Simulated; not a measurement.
# Si: convergence and cost

This session on Si sets out to see how the mixing step moves the results, then see how the length of the Broyden history moves the results.

Method: DFT PBE, scalar-relativistic, plane waves, PAW.

2 further runs of the same task are left out: 1 for a broken database entry, 1 set aside as unsound or not needed. Runs told in other sessions of the task aren't counted.

**What is known from experiment.**

Raman lines of Si-III (BC8 silicon)

In Si-III, the body-centred cubic BC8 phase (space group $Ia\bar{3}$), each atom keeps four covalent neighbours in a distorted tetrahedron, and symmetry allows five Raman lines. The phase is metastable at ambient pressure, and the lines here come from material left by indentation, not from single crystals.

In nanoindented Si(100), micro-Raman spectra excited at 514.5 nm show Si-III peaks around $166$, $377$, $386$ and $438\ \mathrm{cm^{-1}}$ [1]. In micro-indented slices of lightly and heavily B-doped silicon, excited at 532 nm, peaks at $382$ and $435\ \mathrm{cm^{-1}}$ are assigned to the same phase [2]. The $382\ \mathrm{cm^{-1}}$ peak falls between the close pair of the first study and may be that pair unresolved; the upper lines differ by $3\ \mathrm{cm^{-1}}$.

Both sets of spectra also contain lines of Si-XII and Si-I [1, 2]. In the nanoindented samples the Si-I line is raised by compressive stress [1], which may also displace the Si-III lines. Against a static harmonic calculation, anharmonicity should lower the modes near $400\ \mathrm{cm^{-1}}$ by roughly a few $\mathrm{cm^{-1}}$, comparable to the differences between the two studies.

Sources

[1] "Carrier mediated reduction of stiffness in nanoindented crystalline Si(100)" (2016, arXiv:1605.03285)
[2] "Unveiling hole-facilitated amorphisation in pressure-induced phase transformation of silicon" (2024, arXiv:2412.04732)

The runs below aren't set against these values.

### 1 The structure to begin with

The structure is cubic, space group Ia-3 (No. 206). Conventional cell: a = 6.622 Å, b = 6.622 Å, c = 6.622 Å, α = 90.00°, β = 90.00°, γ = 90.00°. Si (site symmetry 3) is surrounded by 4 Si at 2.36 to 2.38 Å.

Coordinates:

```
Si
1.0
    -3.31090    3.31090    3.31090
     3.31090   -3.31090    3.31090
     3.31090    3.31090   -3.31090
Si
8
Cartesian
  0.6820 0.6820 0.6820
  -0.6820 2.6289 0.6820
  0.6820 -0.6820 2.6289
  2.6289 0.6820 -0.6820
  2.6289 2.6289 2.6289
  0.6820 3.9929 -0.6820
  -0.6820 0.6820 3.9929
  3.9929 -0.6820 0.6820
```

Source of the structure: the Crystallography Open Database. It is taken as it stands there.

### 2 The base input

The input, input.yaml:

```yaml
crystal:
  lattice:
    - [-3.3109, 3.3109, 3.3109]
    - [3.3109, -3.3109, 3.3109]
    - [3.3109, 3.3109, -3.3109]
  atoms:
    - { symbol: Si, position: [0.206, 0.206, 0.206] }
    - { symbol: Si, position: [0.5, 0.0, 0.294] }
    - { symbol: Si, position: [0.294, 0.5, 0.0] }
    - { symbol: Si, position: [0.0, 0.294, 0.5] }
    - { symbol: Si, position: [0.794, 0.794, 0.794] }
    - { symbol: Si, position: [0.5, 0.0, 0.706] }
    - { symbol: Si, position: [0.706, 0.5, 0.0] }
    - { symbol: Si, position: [0.0, 0.706, 0.5] }
basis:
  ecutwfc: 420
kpoints:
  mp_grid: { grid: [8, 8, 8] }
hamiltonian:
  xc: pbe
scf:
  occupations: { method: gaussian, width: 0.1 }
output:
  forces: true
  stress: true
  eigenvalues: true
  populations: true
  write_density: true
  write_potential: true
  elf: true
  volumetric_format: npy
```


### 3 Mixing step: 0.1

Edit input.yaml of step 2 so:

```diff
@@ -22,2 +22,6 @@
   occupations: { method: gaussian, width: 0.1 }
+  mixing: { beta: 0.1 }
+  max_iter: 120
+  lower_state_search: "off"
+  initial_density: { chi_scale: 0, normalization: atom }
 output:
@@ -26,6 +30 @@
   eigenvalues: true
-  populations: true
-  write_density: true
-  write_potential: true
-  elf: true
-  volumetric_format: npy
```

Run with:

```console
dft run input.yaml --threads 2 --pin off --max-ram 5120MiB --backend cpu --events-out ev --progress --plain --runs-dir out
```

Standard output (excerpt; [...] marks lines left out):

```text
Warning: RAYON_NUM_THREADS=2 ignored (pool sized by the plan → 2); use --threads N
[...]
Pseudopotentials: kind: paw
Pseudopotential: Si, paw, valence charge 4, recommended cutoff 420 eV (normal), Si.paw
Functional definition: PBE
[...]
Crystal: 8 atoms, lattice volume = 145.177 Å³
Basis set: ecut = 420 eV, 2899 PW (Γ), exchange–correlation on 80×80×80 points (8 copies of the dense FFT grid, shifted against one another)
Bands: 24, of which v1, the nominal top of the filled ones, is band 16 counted from 1 (15 counted from 0)
Symmetry: 24 space group operations
Space group: Ia-3 (ITA 206), of the structure as read, at distance tolerance 5.3e-5 Å
k-points: 35 of 512
[...]
SCF iter   1: F=—  HF=-5085.773342 eV  |F-HF|=—  |Δ(HF+E_count)|=         —  Δρ=4.49e-2  dr2=2.66e0  ethr=3.10e-3  ⟨swp⟩=7.1  Hψ=4845  notcnv=0
[...]
SCF iter   7: F=-5085.202967 eV  HF=-5085.202967 eV  |F-HF|=2.64e-9  |Δ(HF+E_count)|=   2.33e-7  Δρ=2.12e-6  dr2=4.14e-9  ethr=3.13e-10  ⟨swp⟩=10.5  Hψ=4244  notcnv=0
[...]
SCF converged after 7 iterations
Free energy (F): -5085.202967 eV
[...]
E sigma→0 (E₀):  -5085.200228 eV
Entropy (-TS):   -0.005479 eV (-0.685 meV/atom)
Fermi energy:    7.637515 eV
[...]
--- Forces (eV/Å), atoms counted from 1 ---
  atom   1  Si    -0.10361722    -0.10361722    -0.10361722
  atom   2  Si     0.10361722     0.10361722    -0.10361722
  atom   3  Si    -0.10361722     0.10361722     0.10361722
  atom   4  Si     0.10361722    -0.10361722     0.10361722
  atom   5  Si     0.10361722     0.10361722     0.10361722
  atom   6  Si    -0.10361722    -0.10361722     0.10361722
  atom   7  Si     0.10361722    -0.10361722    -0.10361722
  atom   8  Si    -0.10361722     0.10361722    -0.10361722
[...]
--- Stress (GPa, compression-positive) ---
        0.964295       0.000000       0.000000
        0.000000       0.964295      -0.000000
       -0.000000       0.000000       0.964295
  P = ⅓ Tr σ = 0.9643 GPa (9.643 kbar)
--- Band table (eV; the first three rows and the last of 35) ---
  k-point 0: bands = ["-5.1008", "-0.7570", "-0.3040", "-0.3040", "-0.3040", "1.1494", "1.1494", "1.1494", "2.6354", "2.6354", "3.4914", "3.4914", "3.4914", "6.1294", "6.1294", "6.8428", "9.3835", "9.3835", "9.3835", "11.3779", "11.3779", "11.3779", "12.9771", "12.9771"]
[...]
```

It took 9.4 s on 2 threads of AMD EPYC (Zen 3), shared host; peak memory 0.43 GiB.

Read-out: -635.6500 eV/atom at zero smearing, pressure 0.96 GPa, largest force 0.179 eV/Å and no gap on the mesh.

### 4 Mixing step set to 0.4

Edit input.yaml of step 3 so:

```diff
@@ -22,3 +22,3 @@
   occupations: { method: gaussian, width: 0.1 }
-  mixing: { beta: 0.1 }
+  mixing: { beta: 0.4 }
   max_iter: 120
```

Run with:

```console
dft run input.yaml --threads 2 --pin off --max-ram 5120MiB --backend cpu --events-out ev --progress --plain --runs-dir out
```

Standard output (excerpt; [...] marks lines left out):

```text
Warning: RAYON_NUM_THREADS=2 ignored (pool sized by the plan → 2); use --threads N
[...]
[... 3 set-up lines as earlier in the session ...]
[...]
Crystal: 8 atoms, lattice volume = 145.177 Å³
Basis set: ecut = 420 eV, 2899 PW (Γ), exchange–correlation on 80×80×80 points (8 copies of the dense FFT grid, shifted against one another)
Bands: 24, of which v1, the nominal top of the filled ones, is band 16 counted from 1 (15 counted from 0)
[... 2 set-up lines as earlier in the session ...]
k-points: 35 of 512
[...]
SCF iter   1: F=—  HF=-5085.773342 eV  |F-HF|=—  |Δ(HF+E_count)|=         —  Δρ=4.49e-2  dr2=2.66e0  ethr=3.10e-3  ⟨swp⟩=7.1  Hψ=4845  notcnv=0
[...]
SCF iter   7: F=-5085.202967 eV  HF=-5085.202967 eV  |F-HF|=1.54e-9  |Δ(HF+E_count)|=   2.28e-8  Δρ=1.99e-6  dr2=4.27e-9  ethr=3.13e-10  ⟨swp⟩=10.5  Hψ=4131  notcnv=0
[...]
SCF converged after 7 iterations
Free energy (F): -5085.202967 eV
[...]
E sigma→0 (E₀):  -5085.200228 eV
Entropy (-TS):   -0.005479 eV (-0.685 meV/atom)
Fermi energy:    7.637514 eV
[...]
--- Forces (eV/Å), atoms counted from 1 ---
  atom   1  Si    -0.10362002    -0.10362002    -0.10362002
  atom   2  Si     0.10362002     0.10362002    -0.10362002
  atom   3  Si    -0.10362002     0.10362002     0.10362002
  atom   4  Si     0.10362002    -0.10362002     0.10362002
  atom   5  Si     0.10362002     0.10362002     0.10362002
  atom   6  Si    -0.10362002    -0.10362002     0.10362002
  atom   7  Si     0.10362002    -0.10362002    -0.10362002
  atom   8  Si    -0.10362002     0.10362002    -0.10362002
[...]
--- Stress (GPa, compression-positive) ---
        0.964290       0.000000      -0.000000
        0.000000       0.964290       0.000000
        0.000000      -0.000000       0.964290
  P = ⅓ Tr σ = 0.9643 GPa (9.643 kbar)
--- Band table (eV; the first three rows and the last of 35) ---
[... band rows left out ...]
[...]
```

It took 9.6 s on 2 threads of AMD EPYC (Zen 3), shared host; peak memory 0.43 GiB.

Result: -635.6500 eV/atom at zero smearing, pressure 0.96 GPa, largest force 0.179 eV/Å and no gap on the mesh.

### 5 Mixing step set to 0.6

Edit input.yaml of step 4 so:

```diff
@@ -22,3 +22,3 @@
   occupations: { method: gaussian, width: 0.1 }
-  mixing: { beta: 0.4 }
+  mixing: { beta: 0.6 }
   max_iter: 120
```

Run with:

```console
dft run input.yaml --threads 2 --pin off --max-ram 5120MiB --backend cpu --events-out ev --progress --plain --runs-dir out
```

Standard output (excerpt; [...] marks lines left out):

```text
Warning: RAYON_NUM_THREADS=2 ignored (pool sized by the plan → 2); use --threads N
[...]
[... 3 set-up lines as earlier in the session ...]
[...]
Crystal: 8 atoms, lattice volume = 145.177 Å³
Basis set: ecut = 420 eV, 2899 PW (Γ), exchange–correlation on 80×80×80 points (8 copies of the dense FFT grid, shifted against one another)
Bands: 24, of which v1, the nominal top of the filled ones, is band 16 counted from 1 (15 counted from 0)
[... 2 set-up lines as earlier in the session ...]
k-points: 35 of 512
[...]
SCF iter   1: F=—  HF=-5085.773342 eV  |F-HF|=—  |Δ(HF+E_count)|=         —  Δρ=4.49e-2  dr2=2.66e0  ethr=3.10e-3  ⟨swp⟩=7.1  Hψ=4845  notcnv=0
[...]
SCF iter   7: F=-5085.202967 eV  HF=-5085.202967 eV  |F-HF|=2.91e-10  |Δ(HF+E_count)|=   7.82e-9  Δρ=4.93e-7  dr2=2.55e-10  ethr=7.20e-11  ⟨swp⟩=1.9  Hψ=2671  notcnv=0
[...]
SCF converged after 7 iterations
Free energy (F): -5085.202967 eV
[...]
E sigma→0 (E₀):  -5085.200227 eV
Entropy (-TS):   -0.005479 eV (-0.685 meV/atom)
Fermi energy:    7.637509 eV
[...]
--- Forces (eV/Å), atoms counted from 1 ---
  atom   1  Si    -0.10361626    -0.10361626    -0.10361626
  atom   2  Si     0.10361626     0.10361626    -0.10361626
  atom   3  Si    -0.10361626     0.10361626     0.10361626
  atom   4  Si     0.10361626    -0.10361626     0.10361626
  atom   5  Si     0.10361626     0.10361626     0.10361626
  atom   6  Si    -0.10361626    -0.10361626     0.10361626
  atom   7  Si     0.10361626    -0.10361626    -0.10361626
  atom   8  Si    -0.10361626     0.10361626    -0.10361626
[...]
--- Stress (GPa, compression-positive) ---
        0.964296       0.000000      -0.000000
        0.000000       0.964296      -0.000000
        0.000000       0.000000       0.964296
  P = ⅓ Tr σ = 0.9643 GPa (9.643 kbar)
--- Band table (eV; the first three rows and the last of 35) ---
[... band rows left out ...]
[...]
```

Run time: 9.9 s. Hardware: 2 threads of AMD EPYC (Zen 3), shared host; peak memory 0.43 GiB.

Read-out: -635.6500 eV/atom at zero smearing, pressure 0.96 GPa, largest force 0.179 eV/Å and no gap on the mesh.

### 6 Mixing step: 0.8

Edit input.yaml of step 5 so:

```diff
@@ -22,3 +22,3 @@
   occupations: { method: gaussian, width: 0.1 }
-  mixing: { beta: 0.6 }
+  mixing: { beta: 0.8 }
   max_iter: 120
```

Run with:

```console
dft run input.yaml --threads 2 --pin off --max-ram 5120MiB --backend cpu --events-out ev --progress --plain --runs-dir out
```

Standard output (excerpt; [...] marks lines left out):

```text
Warning: RAYON_NUM_THREADS=2 ignored (pool sized by the plan → 2); use --threads N
[...]
[... 3 set-up lines as earlier in the session ...]
[...]
Crystal: 8 atoms, lattice volume = 145.177 Å³
Basis set: ecut = 420 eV, 2899 PW (Γ), exchange–correlation on 80×80×80 points (8 copies of the dense FFT grid, shifted against one another)
Bands: 24, of which v1, the nominal top of the filled ones, is band 16 counted from 1 (15 counted from 0)
[... 2 set-up lines as earlier in the session ...]
k-points: 35 of 512
[...]
SCF iter   1: F=—  HF=-5085.773342 eV  |F-HF|=—  |Δ(HF+E_count)|=         —  Δρ=4.49e-2  dr2=2.66e0  ethr=3.10e-3  ⟨swp⟩=7.1  Hψ=4845  notcnv=0
[...]
SCF iter   7: F=-5085.202967 eV  HF=-5085.202967 eV  |F-HF|=3.93e-10  |Δ(HF+E_count)|=   8.22e-9  Δρ=7.72e-7  dr2=5.84e-10  ethr=1.08e-10  ⟨swp⟩=1.0  Hψ=2318  notcnv=0
[...]
SCF converged after 7 iterations
Free energy (F): -5085.202967 eV
[...]
E sigma→0 (E₀):  -5085.200227 eV
Entropy (-TS):   -0.005479 eV (-0.685 meV/atom)
Fermi energy:    7.637510 eV
[...]
--- Forces (eV/Å), atoms counted from 1 ---
  atom   1  Si    -0.10361613    -0.10361613    -0.10361613
  atom   2  Si     0.10361613     0.10361613    -0.10361613
  atom   3  Si    -0.10361613     0.10361613     0.10361613
  atom   4  Si     0.10361613    -0.10361613     0.10361613
  atom   5  Si     0.10361613     0.10361613     0.10361613
  atom   6  Si    -0.10361613    -0.10361613     0.10361613
  atom   7  Si     0.10361613    -0.10361613    -0.10361613
  atom   8  Si    -0.10361613     0.10361613    -0.10361613
[...]
--- Stress (GPa, compression-positive) ---
        0.964293       0.000000       0.000000
        0.000000       0.964293      -0.000000
        0.000000       0.000000       0.964293
  P = ⅓ Tr σ = 0.9643 GPa (9.643 kbar)
--- Band table (eV; the first three rows and the last of 35) ---
[... band rows left out ...]
[...]
```

Run time: 11 s. Hardware: 2 threads of AMD EPYC (Zen 3), shared host; peak memory 0.43 GiB.

This run gives -635.6500 eV/atom at zero smearing, pressure 0.96 GPa, largest force 0.179 eV/Å and no gap on the mesh.

### 7 Mixing step set to 1

Edit input.yaml of step 6 so:

```diff
@@ -22,3 +22,3 @@
   occupations: { method: gaussian, width: 0.1 }
-  mixing: { beta: 0.8 }
+  mixing: { beta: 1.0 }
   max_iter: 120
```

Run with:

```console
dft run input.yaml --threads 2 --pin off --max-ram 5120MiB --backend cpu --events-out ev --progress --plain --runs-dir out
```

Standard output (excerpt; [...] marks lines left out):

```text
Warning: RAYON_NUM_THREADS=2 ignored (pool sized by the plan → 2); use --threads N
[...]
[... 3 set-up lines as earlier in the session ...]
[...]
Crystal: 8 atoms, lattice volume = 145.177 Å³
Basis set: ecut = 420 eV, 2899 PW (Γ), exchange–correlation on 80×80×80 points (8 copies of the dense FFT grid, shifted against one another)
Bands: 24, of which v1, the nominal top of the filled ones, is band 16 counted from 1 (15 counted from 0)
[... 2 set-up lines as earlier in the session ...]
k-points: 35 of 512
[...]
SCF iter   1: F=—  HF=-5085.773342 eV  |F-HF|=—  |Δ(HF+E_count)|=         —  Δρ=4.49e-2  dr2=2.66e0  ethr=3.10e-3  ⟨swp⟩=7.1  Hψ=4845  notcnv=0
[...]
SCF iter   6: F=-5085.202967 eV  HF=-5085.202967 eV  |F-HF|=8.15e-9  |Δ(HF+E_count)|=   5.71e-7  Δρ=5.15e-6  dr2=2.88e-8  ethr=3.13e-10  ⟨swp⟩=11.5  Hψ=4611  notcnv=0
[...]
SCF converged after 6 iterations
Free energy (F): -5085.202967 eV
[...]
E sigma→0 (E₀):  -5085.200228 eV
Entropy (-TS):   -0.005479 eV (-0.685 meV/atom)
Fermi energy:    7.637503 eV
[...]
--- Forces (eV/Å), atoms counted from 1 ---
  atom   1  Si    -0.10361300    -0.10361300    -0.10361300
  atom   2  Si     0.10361300     0.10361300    -0.10361300
  atom   3  Si    -0.10361300     0.10361300     0.10361300
  atom   4  Si     0.10361300    -0.10361300     0.10361300
  atom   5  Si     0.10361300     0.10361300     0.10361300
  atom   6  Si    -0.10361300    -0.10361300     0.10361300
  atom   7  Si     0.10361300    -0.10361300    -0.10361300
  atom   8  Si    -0.10361300     0.10361300    -0.10361300
[...]
--- Stress (GPa, compression-positive) ---
        0.964256       0.000000       0.000000
        0.000000       0.964256       0.000000
        0.000000       0.000000       0.964256
  P = ⅓ Tr σ = 0.9643 GPa (9.643 kbar)
--- Band table (eV; the first three rows and the last of 35) ---
[... band rows left out ...]
[...]
```

It took 9.9 s on 2 threads of AMD EPYC (Zen 3), shared host; peak memory 0.43 GiB.

Result: -635.6500 eV/atom at zero smearing, pressure 0.96 GPa, largest force 0.179 eV/Å and no gap on the mesh.

### 8 What the mixing step changes

All start from plain superposed atomic densities.

```
mixing step  converged  SCF cycles  energy above the lowest (meV/atom)  CPU time
        0.1        yes           7                                0.00      17 s
        0.4        yes           7                                0.00      18 s
        0.6        yes           7                                0.00      19 s
        0.8        yes           7                                0.00      20 s
          1        yes           6                                0.00      18 s
```

CPU times come from a shared host, so they are rough.

Residual dr2 (eV) at cycles 1, 3, 5 and 9:

```
mixing step        1        3        5     9
        0.1  2.7e+00  1.6e-02  3.4e-05  done
        0.4  2.7e+00  9.0e-03  1.8e-05  done
        0.6  2.7e+00  3.9e-03  5.3e-06  done
        0.8  2.7e+00  3.4e-03  1.8e-06  done
          1  2.7e+00  2.4e-03  2.1e-06  done
```

### 9 Length of the Broyden history set to 1

Edit input.yaml of step 7 so:

```diff
@@ -22,3 +22,3 @@
   occupations: { method: gaussian, width: 0.1 }
-  mixing: { beta: 1.0 }
+  mixing: { ndim: 1, algorithm: broyden }
   max_iter: 120
```

Run with:

```console
dft run input.yaml --threads 2 --pin off --max-ram 5120MiB --backend cpu --events-out ev --progress --plain --runs-dir out
```

Standard output (excerpt; [...] marks lines left out):

```text
Warning: RAYON_NUM_THREADS=2 ignored (pool sized by the plan → 2); use --threads N
[...]
[... 3 set-up lines as earlier in the session ...]
[...]
Crystal: 8 atoms, lattice volume = 145.177 Å³
Basis set: ecut = 420 eV, 2899 PW (Γ), exchange–correlation on 80×80×80 points (8 copies of the dense FFT grid, shifted against one another)
Bands: 24, of which v1, the nominal top of the filled ones, is band 16 counted from 1 (15 counted from 0)
[... 2 set-up lines as earlier in the session ...]
k-points: 35 of 512
[...]
SCF iter   1: F=—  HF=-5085.773302 eV  |F-HF|=—  |Δ(HF+E_count)|=         —  Δρ=4.49e-2  dr2=2.66e0  ethr=3.10e-3  ⟨swp⟩=7.1  Hψ=4845  notcnv=0
[...]
Free energy (F): -5085.202967 eV
[...]
E sigma→0 (E₀):  -5085.200227 eV
Entropy (-TS):   -0.005480 eV (-0.685 meV/atom)
Fermi energy:    7.637520 eV
[...]
--- Forces (eV/Å), atoms counted from 1 ---
  atom   1  Si    -0.10359882    -0.10359882    -0.10359882
  atom   2  Si     0.10359882     0.10359882    -0.10359882
  atom   3  Si    -0.10359882     0.10359882     0.10359882
  atom   4  Si     0.10359882    -0.10359882     0.10359882
  atom   5  Si     0.10359882     0.10359882     0.10359882
  atom   6  Si    -0.10359882    -0.10359882     0.10359882
  atom   7  Si     0.10359882    -0.10359882    -0.10359882
  atom   8  Si    -0.10359882     0.10359882    -0.10359882
[...]
--- Stress (GPa, compression-positive) ---
        0.964355       0.000000      -0.000000
        0.000000       0.964355       0.000000
        0.000000       0.000000       0.964355
  P = ⅓ Tr σ = 0.9644 GPa (9.644 kbar)
--- Band table (eV; the first three rows and the last of 35) ---
[... band rows left out ...]
[...]
```

Wall time 10 s (2 threads of AMD EPYC (Zen 3), shared host); peak memory 0.42 GiB.

Result: -635.6500 eV/atom at zero smearing, pressure 0.96 GPa, largest force 0.179 eV/Å and no gap on the mesh.

### 10 Length of the Broyden history: 2

Edit input.yaml of step 9 so:

```diff
@@ -22,3 +22,3 @@
   occupations: { method: gaussian, width: 0.1 }
-  mixing: { ndim: 1, algorithm: broyden }
+  mixing: { ndim: 2, algorithm: broyden }
   max_iter: 120
```

Run with:

```console
dft run input.yaml --threads 2 --pin off --max-ram 5120MiB --backend cpu --events-out ev --progress --plain --runs-dir out
```

Standard output (excerpt; [...] marks lines left out):

```text
Warning: RAYON_NUM_THREADS=2 ignored (pool sized by the plan → 2); use --threads N
[...]
[... 3 set-up lines as earlier in the session ...]
[...]
Crystal: 8 atoms, lattice volume = 145.177 Å³
Basis set: ecut = 420 eV, 2899 PW (Γ), exchange–correlation on 80×80×80 points (8 copies of the dense FFT grid, shifted against one another)
Bands: 24, of which v1, the nominal top of the filled ones, is band 16 counted from 1 (15 counted from 0)
[... 2 set-up lines as earlier in the session ...]
k-points: 35 of 512
[...]
SCF iter   1: F=—  HF=-5085.773302 eV  |F-HF|=—  |Δ(HF+E_count)|=         —  Δρ=4.49e-2  dr2=2.66e0  ethr=3.10e-3  ⟨swp⟩=7.1  Hψ=4845  notcnv=0
[...]
Free energy (F): -5085.202967 eV
[...]
E sigma→0 (E₀):  -5085.200228 eV
Entropy (-TS):   -0.005479 eV (-0.685 meV/atom)
Fermi energy:    7.637499 eV
[...]
--- Forces (eV/Å), atoms counted from 1 ---
  atom   1  Si    -0.10365286    -0.10365286    -0.10365286
  atom   2  Si     0.10365286     0.10365286    -0.10365286
  atom   3  Si    -0.10365286     0.10365286     0.10365286
  atom   4  Si     0.10365286    -0.10365286     0.10365286
  atom   5  Si     0.10365286     0.10365286     0.10365286
  atom   6  Si    -0.10365286    -0.10365286     0.10365286
  atom   7  Si     0.10365286    -0.10365286    -0.10365286
  atom   8  Si    -0.10365286     0.10365286    -0.10365286
[...]
--- Stress (GPa, compression-positive) ---
        0.964131       0.000000       0.000000
        0.000000       0.964131       0.000000
        0.000000      -0.000000       0.964131
  P = ⅓ Tr σ = 0.9641 GPa (9.641 kbar)
--- Band table (eV; the first three rows and the last of 35) ---
[... band rows left out ...]
[...]
```

Wall time 11 s (2 threads of AMD EPYC (Zen 3), shared host); peak memory 0.43 GiB.

Read-out: -635.6500 eV/atom at zero smearing, pressure 0.96 GPa, largest force 0.180 eV/Å and no gap on the mesh.

(Part 1 of 2 ends here.)
